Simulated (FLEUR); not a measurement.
# RuRh (P-6m2) in FLEUR: a series of runs

Runs on RuRh. Level: PBEsol. Tasks: single point.

All numbers are computed with FLEUR MaX-R8.1 (later development tree); they aren't measurements. Logs are shortened: lines on timing, memory, paths and dates and some standing lists are left out, and cuts for length are marked.

## Step 1: The structure

Symmetry: P-6m2, No. 187, hexagonal system. Conventional cell: a = 2.663 Å, b = 2.663 Å, c = 4.226 Å, α = 90.00°, β = 90.00°, γ = 120.00°. Rh (site symmetry -6m2) is surrounded by 6 Ru at 2.61 Å and 6 Rh at 2.66 Å. Ru (site symmetry -6m2) is surrounded by 6 Rh at 2.61 Å and 6 Ru at 2.66 Å.

The cell comes from a database or a generator and needn't be the stable form of this composition.

## Step 2: Single point, PBEsol

inp.xml

```xml
<?xml version="1.0" encoding="UTF-8" standalone="no"?>
<fleurInput fleurInputVersion="0.39">
   <comment>
      RuRh                                                                                                
   </comment>
   <calculationSetup>
      <cutoffs Kmax="4.58" Gmax="14.2" GmaxXC="14.2" numbands="0"/>
      <scfLoop itmax="60" minDistance="0.00001" maxIterBroyd="15" imix="Anderson" alpha="0.05" precondParam="0.0" spinf="2.0" sdNocoIR="T"/>
      <coreElectrons ctail="T" frcor="F" kcrel="0" coretail_lmax="0"/>
      <xcFunctional name="PBEs" relativisticCorrections="F"/>
      <magnetism jspins="1"/>
      <soc l_soc="F" theta="0.0" phi="0.0" spav="F"/>
      <expertModes spex="0" secvar="F"/>
      <geometryOptimization l_f="F" forcealpha="1.0" forcemix="BFGS" epsdisp="0.00001" epsforce="0.00001"/>
      <ldaU l_linMix="F" mixParam="0.05" spinf="1.0"/>
   </calculationSetup>
   <cell>
      <bzIntegration valenceElectrons="33.0" mode="hist" fermiSmearingEnergy="0.00183747">
         <kPointListSelection listName="default-1"/>
         <!-- k-points included here -->
         <xi:include xmlns:xi="http://www.w3.org/2001/XInclude" href="kpts.xml"> </xi:include>
      </bzIntegration>
      <!-- symmetry operations included here -->
      <xi:include xmlns:xi="http://www.w3.org/2001/XInclude" href="sym.xml"> </xi:include>
      <bulkLattice scale="1.0">
         <bravaisMatrix>
            <row-1>    5.0332550315586131     0.0000000000000000     0.0000000000000000</row-1>
            <row-2>   -2.5166275157793065     4.3589267210362923     0.0000000000000000</row-2>
            <row-3>    0.0000000000000000     0.0000000000000000     7.9850383563039058</row-3>
         </bravaisMatrix>
      </bulkLattice>
   </cell>
   <atomSpecies>
      <species name="Rhodium (Rh)" element="Rh" atomicNumber="45">
[... 17 lines left out ...]
         <mtSphere radius="2.14" gridPoints="757" logIncrement="0.017"/>
         <atomicCutoffs lmax="9" lnonsphr="9"/>
         <electronConfig flipSpins="F">
            <coreConfig>(1s1/2) (2s1/2) (2p1/2) (2p3/2) (3s1/2) (3p1/2) (3p3/2) (3d3/2) (3d5/2)</coreConfig>
            <valenceConfig>(4s1/2) (4p1/2) (4p3/2) (5s1/2) (4d3/2) (4d5/2)</valenceConfig>
            <stateOccupation state="(5s1/2)" spinUp="0.500000" spinDown="0.500000"/>
            <stateOccupation state="(4d3/2)" spinUp="1.400000" spinDown="1.400000"/>
            <stateOccupation state="(4d5/2)" spinUp="2.100000" spinDown="2.100000"/>
         </electronConfig>
         <energyParameters s="5" p="5" d="4" f="4"/>
         <lo type="SCLO" l="0" n="4" eDeriv="0"/>
         <lo type="SCLO" l="1" n="4" eDeriv="0"/>
         <lo type="SCLO" l="1" n="4" eDeriv="1"/>
         <lo type="SCLO" l="2" n="4" eDeriv="2"/>
         <lo type="SCLO" l="3" n="4" eDeriv="2"/>
      </species>
   </atomSpecies>
   <atomGroups>
      <atomGroup species="Rhodium (Rh)">
         <relPos label="                   1">-1.000/3.000 1.000/3.000 .0000000000</relPos>
         <force calculate="T" relaxXYZ="TTT"/>
      </atomGroup>
      <atomGroup species="Ruthenium (Ru)">
         <relPos label="                   2">.0000000000 .0000000000 1.000/2.000</relPos>
         <force calculate="T" relaxXYZ="TTT"/>
      </atomGroup>
   </atomGroups>
   <output dos="F" band="F" slice="F">
      <checks vchk="F" cdinf="F"/>
      <bandDOS minEnergy="-.5*Htr" maxEnergy="0.5*Htr" sigma="0.015" storeEVData="T"/>
      <vacuumDOS vacdos="F" integ="F" star="F" nstars="0" locx1="0.0" locy1="0.0" locx2="0.0" locy2="0.0" nstm="0" tworkf="0.0"/>
      <unfoldingBand unfoldBand="F" supercellX="1" supercellY="1" supercellZ="1"/>
      <plotting iplot="0" polar="F">
         <plot TwoD="T" vec1="  1.0  0.0  0.0" vec2="  0.0  1.0  0.0" vec3="  0.0  0.0  1.0" zero="  0.0  0.0  0.0" file="plot"/>
      </plotting>
      <chargeDensitySlicing numkpt="0" minEigenval="0.0" maxEigenval="0.0" nnne="0" pallst="F"/>
      <specialOutput eonly="F"/>
      <moessbauerParams electricFieldGradient="T" isomerShift="T" coreHyperfine="T" valenceHyperfine="T"/>
      <magneticCircularDichroism mcd="F" energyLo="-10.0" energyUp="0.0"/>
   </output>
  <!-- We include the file relax.xml here to enable relaxations (see documentation) -->
  <xi:include xmlns:xi="http://www.w3.org/2001/XInclude" href="relax.xml"> <xi:fallback/> </xi:include>
</fleurInput>
```

crystal.txt

```
RuRh
&input cartesian=F /
2.6634838594  0.0000000000  0.0000000000
-1.3317419297  2.3066446848  0.0000000000
0.0000000000  0.0000000000  4.2255003264
1.8897261246
1.0 1.0 1.0

2
45 0.6666666667  0.3333333333  0.0000000000
44 0.0000000000  0.0000000000  0.5000000000

&kpt div1=11 div2=11 div3=6 gamma=T /
```

Potentials or basis: all-electron, FLAPW.

On the command line:

```bash
> inpgen -f crystal.txt -profile fastHighL
> # inp.xml edited to the form shown
> fleur_MPI
```

What it wrote:

```text
Welcome to FLEUR        (www.flapw.de)
      MaX-Release 8.1          (www.max-centre.eu)

 ========== k-point set info ==========
 Selected k-point list: default-1
 k-point list type: mesh
 11 x 11 x 6
 Number of k points: 64

 ------------Calculation Setup---------------------------
 Number of MPI-tasks      :            1
 Number of PE/node        :            1
 Number of OMP-threads    :            1
 Most efficient MPI parallelization for:
           1           2           4           8          16          32          64
 Additional eigenvalue parallelization possible
 Number of basis functions:          370
 Approximate size of matrices (H+S) per k-point:         0.004 GB
 --------------------------------------------------------
 Iteration:     1   Distance:      19.62388228 me/bohr^3
 Iteration:     2   Distance:      17.34297678 me/bohr^3
 Iteration:     3   Distance:       6.42536676 me/bohr^3
 Iteration:     4   Distance:       4.95533954 me/bohr^3
 Iteration:     5   Distance:       6.32421646 me/bohr^3
 Iteration:     6   Distance:       1.16615667 me/bohr^3
 Iteration:     7   Distance:       0.68567351 me/bohr^3
 Iteration:     8   Distance:       0.14295923 me/bohr^3
 Iteration:     9   Distance:       0.09320196 me/bohr^3
 Iteration:    10   Distance:       0.02835980 me/bohr^3
 Iteration:    11   Distance:       0.03064365 me/bohr^3
 Iteration:    12   Distance:       0.00233623 me/bohr^3
 Iteration:    13   Distance:       0.00134981 me/bohr^3
 Iteration:    14   Distance:       0.00065083 me/bohr^3
 Iteration:    15   Distance:       0.00009060 me/bohr^3
 Iteration:    16   Distance:       0.00008067 me/bohr^3
 Iteration:    17   Distance:       0.00003290 me/bohr^3
 Iteration:    18   Distance:       0.00002226 me/bohr^3
 Iteration:    19   Distance:       0.00000503 me/bohr^3

 ********************************************************************
 Run finished successfully
 Stop message:
   all done
 ********************************************************************
```

Wall time 3.4 min (1 thread of Intel Xeon at 2.50GHz (Skylake/Cascade Lake), shared host); peak memory 0.07 GiB.

Results:

| Item | Value |
| --- | --- |
| Free energy | -253405.6460 eV |
| Band gap on the k mesh | none (metal or under the smearing width) |
| Valence electrons inside the program's atomic spheres | Rh 14.67; Ru 13.47 (radii Rh 2.14, Ru 2.14 bohr) |

Core levels (eV from the Fermi level):
```csv
atom,levels
1 Rh,"1s1/2 -23009.9, 2s1/2 -3332.8, 2p1/2 -3086.1, 2p3/2 -2941.6, 3s1/2 -592.8, 3p1/2 -496.2, 3p3/2 -471.4, 3d3/2 -300.3, 3d5/2 -295.4"
2 Ru,"1s1/2 -21910.1, 2s1/2 -3147.3, 2p1/2 -2908.4, 2p3/2 -2777.6, 3s1/2 -551.5, 3p1/2 -458.9, 3p3/2 -436.7, 3d3/2 -272.6, 3d5/2 -268.2"
```

## Step 3: Single point, PBEsol

This run uses another cell than the first one, of 12.30 Å³/atom, 0.947 times its volume.

Changes to inp.xml since step 2:

```diff
@@ -26,5 +26,5 @@
          <bravaisMatrix>
-            <row-1>    5.0332550315586131     0.0000000000000000     0.0000000000000000</row-1>
-            <row-2>   -2.5166275157793065     4.3589267210362923     0.0000000000000000</row-2>
-            <row-3>    0.0000000000000000     0.0000000000000000     7.9850383563039058</row-3>
+            <row-1>    4.9433561904536223     0.0000000000000000     0.0000000000000000</row-1>
+            <row-2>   -2.4716780952268111     4.2810720408826715     0.0000000000000000</row-2>
+            <row-3>    0.0000000000000000     0.0000000000000000     7.8424177877231385</row-3>
          </bravaisMatrix>
@@ -34,3 +34,3 @@
       <species name="Rhodium (Rh)" element="Rh" atomicNumber="45">
-         <mtSphere radius="2.14" gridPoints="757" logIncrement="0.017"/>
+         <mtSphere radius="2.14" gridPoints="745" logIncrement="0.017"/>
          <atomicCutoffs lmax="9" lnonsphr="9"/>
@@ -51,3 +51,3 @@
       <species name="Ruthenium (Ru)" element="Ru" atomicNumber="44">
-         <mtSphere radius="2.14" gridPoints="757" logIncrement="0.017"/>
+         <mtSphere radius="2.14" gridPoints="745" logIncrement="0.017"/>
          <atomicCutoffs lmax="9" lnonsphr="9"/>
```

crystal.txt

```
RuRh
&input cartesian=F /
2.6159114414  0.0000000000  0.0000000000
-1.3079557207  2.2654457623  0.0000000000
0.0000000000  0.0000000000  4.1500287717
1.8897261246
1.0 1.0 1.0

2
45 0.6666666667  0.3333333333  0.0000000000
44 0.0000000000  0.0000000000  0.5000000000

&kpt div1=11 div2=11 div3=6 gamma=T /
```

Potentials or basis: all-electron, FLAPW.

On the command line:

```bash
> inpgen -f crystal.txt -profile fastHighL
> # inp.xml edited to the form shown
> fleur_MPI
```

What it wrote:

```text
Welcome to FLEUR        (www.flapw.de)
      MaX-Release 8.1          (www.max-centre.eu)

 ========== k-point set info ==========
 Selected k-point list: default-1
 k-point list type: mesh
 11 x 11 x 6
 Number of k points: 64

 ------------Calculation Setup---------------------------
 Number of MPI-tasks      :            1
 Number of PE/node        :            1
 Number of OMP-threads    :            1
 Most efficient MPI parallelization for:
           1           2           4           8          16          32          64
 Additional eigenvalue parallelization possible
 Number of basis functions:          357
 Approximate size of matrices (H+S) per k-point:         0.004 GB
 --------------------------------------------------------
 Iteration:     1   Distance:      19.58055838 me/bohr^3
 Iteration:     2   Distance:      17.34062458 me/bohr^3
 Iteration:     3   Distance:       7.11384143 me/bohr^3
 Iteration:     4   Distance:       5.15254208 me/bohr^3
 Iteration:     5   Distance:       5.89264052 me/bohr^3
 Iteration:     6   Distance:       0.98792088 me/bohr^3
 Iteration:     7   Distance:       0.70942973 me/bohr^3
 Iteration:     8   Distance:       0.08679006 me/bohr^3
 Iteration:     9   Distance:       0.06145481 me/bohr^3
 Iteration:    10   Distance:       0.02515914 me/bohr^3
 Iteration:    11   Distance:       0.01299149 me/bohr^3
 Iteration:    12   Distance:       0.00203575 me/bohr^3
 Iteration:    13   Distance:       0.00083934 me/bohr^3
 Iteration:    14   Distance:       0.00059238 me/bohr^3
 Iteration:    15   Distance:       0.00012968 me/bohr^3
 Iteration:    16   Distance:       0.00011253 me/bohr^3
 Iteration:    17   Distance:       0.00007289 me/bohr^3
 Iteration:    18   Distance:       0.00002675 me/bohr^3
 Iteration:    19   Distance:       0.00000480 me/bohr^3

 ********************************************************************
 Run finished successfully
 Stop message:
   all done
 ********************************************************************
```

Wall time 3 min (1 thread of Intel Xeon at 2.50GHz (Skylake/Cascade Lake), shared host); peak memory 0.08 GiB.

Results:

```yaml
Free_energy: -253405.4566 eV
Band_gap_on_the_k_mesh: none (metal or under the smearing width)
Valence_electrons_inside_the_program's_atomic_spheres: Rh 14.75; Ru 13.55 (radii Rh 2.14, Ru 2.14 bohr)
```

Core levels (eV from the Fermi level):
| atom | levels |
| --- | --- |
| 1 Rh | 1s1/2 -23010.0, 2s1/2 -3332.9, 2p1/2 -3086.1, 2p3/2 -2941.7, 3s1/2 -592.9, 3p1/2 -496.4, 3p3/2 -471.5, 3d3/2 -300.4, 3d5/2 -295.5 |
| 2 Ru | 1s1/2 -21910.1, 2s1/2 -3147.3, 2p1/2 -2908.4, 2p3/2 -2777.6, 3s1/2 -551.6, 3p1/2 -458.9, 3p3/2 -436.7, 3d3/2 -272.6, 3d5/2 -268.3 |

## Step 4: Single point, PBEsol

This run uses another cell than the first one, of 11.61 Å³/atom, 0.895 times its volume.

Changes to inp.xml since step 3:

```diff
@@ -26,5 +26,5 @@
          <bravaisMatrix>
-            <row-1>    4.9433561904536223     0.0000000000000000     0.0000000000000000</row-1>
-            <row-2>   -2.4716780952268111     4.2810720408826715     0.0000000000000000</row-2>
-            <row-3>    0.0000000000000000     0.0000000000000000     7.8424177877231385</row-3>
+            <row-1>    4.8500629616785522     0.0000000000000000     0.0000000000000000</row-1>
+            <row-2>   -2.4250314810282485     4.2002777347059945     0.0000000000000000</row-2>
+            <row-3>    0.0000000000000000     0.0000000000000000     7.6944121722407894</row-3>
          </bravaisMatrix>
@@ -34,3 +34,3 @@
       <species name="Rhodium (Rh)" element="Rh" atomicNumber="45">
-         <mtSphere radius="2.14" gridPoints="745" logIncrement="0.017"/>
+         <mtSphere radius="2.14" gridPoints="727" logIncrement="0.017"/>
          <atomicCutoffs lmax="9" lnonsphr="9"/>
@@ -51,3 +51,3 @@
       <species name="Ruthenium (Ru)" element="Ru" atomicNumber="44">
-         <mtSphere radius="2.14" gridPoints="745" logIncrement="0.017"/>
+         <mtSphere radius="2.14" gridPoints="727" logIncrement="0.017"/>
          <atomicCutoffs lmax="9" lnonsphr="9"/>
```

crystal.txt

```
RuRh
&input cartesian=F /
2.5665427908  0.0000000000  0.0000000000
-1.2832713955  2.2226912567  0.0000000000
0.0000000000  0.0000000000  4.0717075729
1.8897261246
1.0 1.0 1.0

2
45 0.6666666667  0.3333333333  0.0000000000
44 0.0000000000  0.0000000000  0.5000000000

&kpt div1=11 div2=11 div3=6 gamma=T /
```

Potentials or basis: all-electron, FLAPW.

On the command line:

```bash
> inpgen -f crystal.txt -profile fastHighL
> # inp.xml edited to the form shown
> fleur_MPI
```

What it wrote:

```text
Welcome to FLEUR        (www.flapw.de)
      MaX-Release 8.1          (www.max-centre.eu)

 ========== k-point set info ==========
 Selected k-point list: default-1
 k-point list type: mesh
 11 x 11 x 6
 Number of k points: 64

 ------------Calculation Setup---------------------------
 Number of MPI-tasks      :            1
 Number of PE/node        :            1
 Number of OMP-threads    :            1
 Most efficient MPI parallelization for:
           1           2           4           8          16          32          64
 Additional eigenvalue parallelization possible
 Number of basis functions:          335
 Approximate size of matrices (H+S) per k-point:         0.003 GB
 --------------------------------------------------------
 Iteration:     1   Distance:      19.35463680 me/bohr^3
 Iteration:     2   Distance:      17.16637083 me/bohr^3
 Iteration:     3   Distance:       7.77592462 me/bohr^3
 Iteration:     4   Distance:       5.27477080 me/bohr^3
 Iteration:     5   Distance:       5.54013064 me/bohr^3
 Iteration:     6   Distance:       0.92529208 me/bohr^3
 Iteration:     7   Distance:       1.12766270 me/bohr^3
 Iteration:     8   Distance:       0.09197332 me/bohr^3
 Iteration:     9   Distance:       0.16786319 me/bohr^3
 Iteration:    10   Distance:       0.03900824 me/bohr^3
 Iteration:    11   Distance:       0.02238460 me/bohr^3
 Iteration:    12   Distance:       0.00315065 me/bohr^3
 Iteration:    13   Distance:       0.00232152 me/bohr^3
 Iteration:    14   Distance:       0.00044288 me/bohr^3
 Iteration:    15   Distance:       0.00006895 me/bohr^3
 Iteration:    16   Distance:       0.00006215 me/bohr^3
 Iteration:    17   Distance:       0.00002082 me/bohr^3
 Iteration:    18   Distance:       0.00001657 me/bohr^3
 Iteration:    19   Distance:       0.00000347 me/bohr^3

 ********************************************************************
 Run finished successfully
 Stop message:
   all done
 ********************************************************************
```

It used 160 s of CPU time on 1 thread of Intel(R) Xeon(R) Processor @ 2.50GHz (Skylake/Cascade Lake), on a shared host, which was overloaded at the time.

Results:

```
Free energy                                           : -253405.0366 eV
Band gap on the k mesh                                : none (metal or under the smearing width)
Valence electrons inside the program's atomic spheres : Rh 14.84; Ru 13.64 (radii Rh 2.14, Ru 2.14 bohr)
```

Levels at points of the mesh, in eV from the Fermi level:
```
           k point  band 12  band 13  band 14  band 15  band 16  band 17  band 18  band 19  band 20  band 21
(0.00, 0.00, 0.00)    -4.01    -3.69    -2.85    -2.85    -2.53    -2.53     0.74     0.74     0.92    11.34
(0.00, 0.00, 0.50)    -4.30    -4.05    -3.83    -3.83    -3.61    -0.49    -0.49     0.34     0.34    14.28
```

Core levels (eV from the Fermi level):
```csv
atom,levels
1 Rh,"1s1/2 -23010.1, 2s1/2 -3333.0, 2p1/2 -3086.2, 2p3/2 -2941.8, 3s1/2 -593.0, 3p1/2 -496.5, 3p3/2 -471.6, 3d3/2 -300.5, 3d5/2 -295.6"
2 Ru,"1s1/2 -21910.1, 2s1/2 -3147.3, 2p1/2 -2908.4, 2p3/2 -2777.6, 3s1/2 -551.6, 3p1/2 -458.9, 3p3/2 -436.7, 3d3/2 -272.6, 3d5/2 -268.3"
```

## Step 5: Single point, PBEsol

This run uses another cell than the first one, of 10.93 Å³/atom, 0.842 times its volume.

Changes to inp.xml since step 4:

```diff
@@ -26,5 +26,5 @@
          <bravaisMatrix>
-            <row-1>    4.8500629616785522     0.0000000000000000     0.0000000000000000</row-1>
-            <row-2>   -2.4250314810282485     4.2002777347059945     0.0000000000000000</row-2>
-            <row-3>    0.0000000000000000     0.0000000000000000     7.6944121722407894</row-3>
+            <row-1>    4.7530355609488719     0.0000000000000000     0.0000000000000000</row-1>
+            <row-2>   -2.3765177805689222     4.1162495409681794     0.0000000000000000</row-2>
+            <row-3>    0.0000000000000000     0.0000000000000000     7.5404824562201558</row-3>
          </bravaisMatrix>
@@ -34,3 +34,3 @@
       <species name="Rhodium (Rh)" element="Rh" atomicNumber="45">
-         <mtSphere radius="2.14" gridPoints="727" logIncrement="0.017"/>
+         <mtSphere radius="2.14" gridPoints="715" logIncrement="0.018"/>
          <atomicCutoffs lmax="9" lnonsphr="9"/>
@@ -51,3 +51,3 @@
       <species name="Ruthenium (Ru)" element="Ru" atomicNumber="44">
-         <mtSphere radius="2.14" gridPoints="727" logIncrement="0.017"/>
+         <mtSphere radius="2.14" gridPoints="715" logIncrement="0.018"/>
          <atomicCutoffs lmax="9" lnonsphr="9"/>
```

crystal.txt

```
RuRh
&input cartesian=F /
2.5151981015  0.0000000000  0.0000000000
-1.2575990508  2.1782254515  0.0000000000
0.0000000000  0.0000000000  3.9902514751
1.8897261246
1.0 1.0 1.0

2
45 0.6666666667  0.3333333333  0.0000000000
44 0.0000000000  0.0000000000  0.5000000000

&kpt div1=11 div2=11 div3=6 gamma=T /
```

On the command line:

```bash
> inpgen -f crystal.txt -profile fastHighL
> # inp.xml edited to the form shown
> fleur_MPI
```

Wall time 3.3 min (1 thread of Intel Xeon at 2.50GHz (Skylake/Cascade Lake), shared host); peak memory 0.07 GiB.

Results (log left out):

```
Free energy                                           : -253404.3044 eV
Band gap on the k mesh                                : none (metal or under the smearing width)
Valence electrons inside the program's atomic spheres : Rh 14.95; Ru 13.76 (radii Rh 2.14, Ru 2.14 bohr)
```

Levels at points of the mesh, in eV from the Fermi level:
```csv
k point,band 12,band 13,band 14,band 15,band 16,band 17,band 18,band 19,band 20,band 21
"(0.00, 0.00, 0.00)",-4.40,-4.04,-3.13,-3.13,-2.77,-2.77,0.78,0.78,0.99,12.13
"(0.00, 0.00, 0.50)",-4.71,-4.30,-4.21,-4.21,-3.87,-0.53,-0.53,0.37,0.37,14.13
```

Core levels (eV from the Fermi level):
```
atom                                                                                                                             levels
1 Rh  1s1/2 -23010.1, 2s1/2 -3333.1, 2p1/2 -3086.3, 2p3/2 -2941.8, 3s1/2 -593.2, 3p1/2 -496.6, 3p3/2 -471.7, 3d3/2 -300.6, 3d5/2 -295.7
2 Ru  1s1/2 -21910.0, 2s1/2 -3147.3, 2p1/2 -2908.4, 2p3/2 -2777.6, 3s1/2 -551.6, 3p1/2 -459.0, 3p3/2 -436.8, 3d3/2 -272.6, 3d5/2 -268.3
```

## Step 6: Overview

| cell | gap on the mesh (eV) |
| --- | --- |
| P-6m2, 12.98 Å³/atom | none |
| P-6m2, 12.3 Å³/atom | none |
| P-6m2, 11.61 Å³/atom | none |
| P-6m2, 10.93 Å³/atom | none |

Alike in all rows: task single point; level PBEsol; potentials or basis all-electron, FLAPW; no spin polarisation; k mesh 11 × 11 × 6; smearing fermi-dirac 0.05 eV; kmax 4.58 1/bohr.

Every run on the cell as given and a fine mesh finds a metal.

Compare energies only between runs with the same functional and basis.
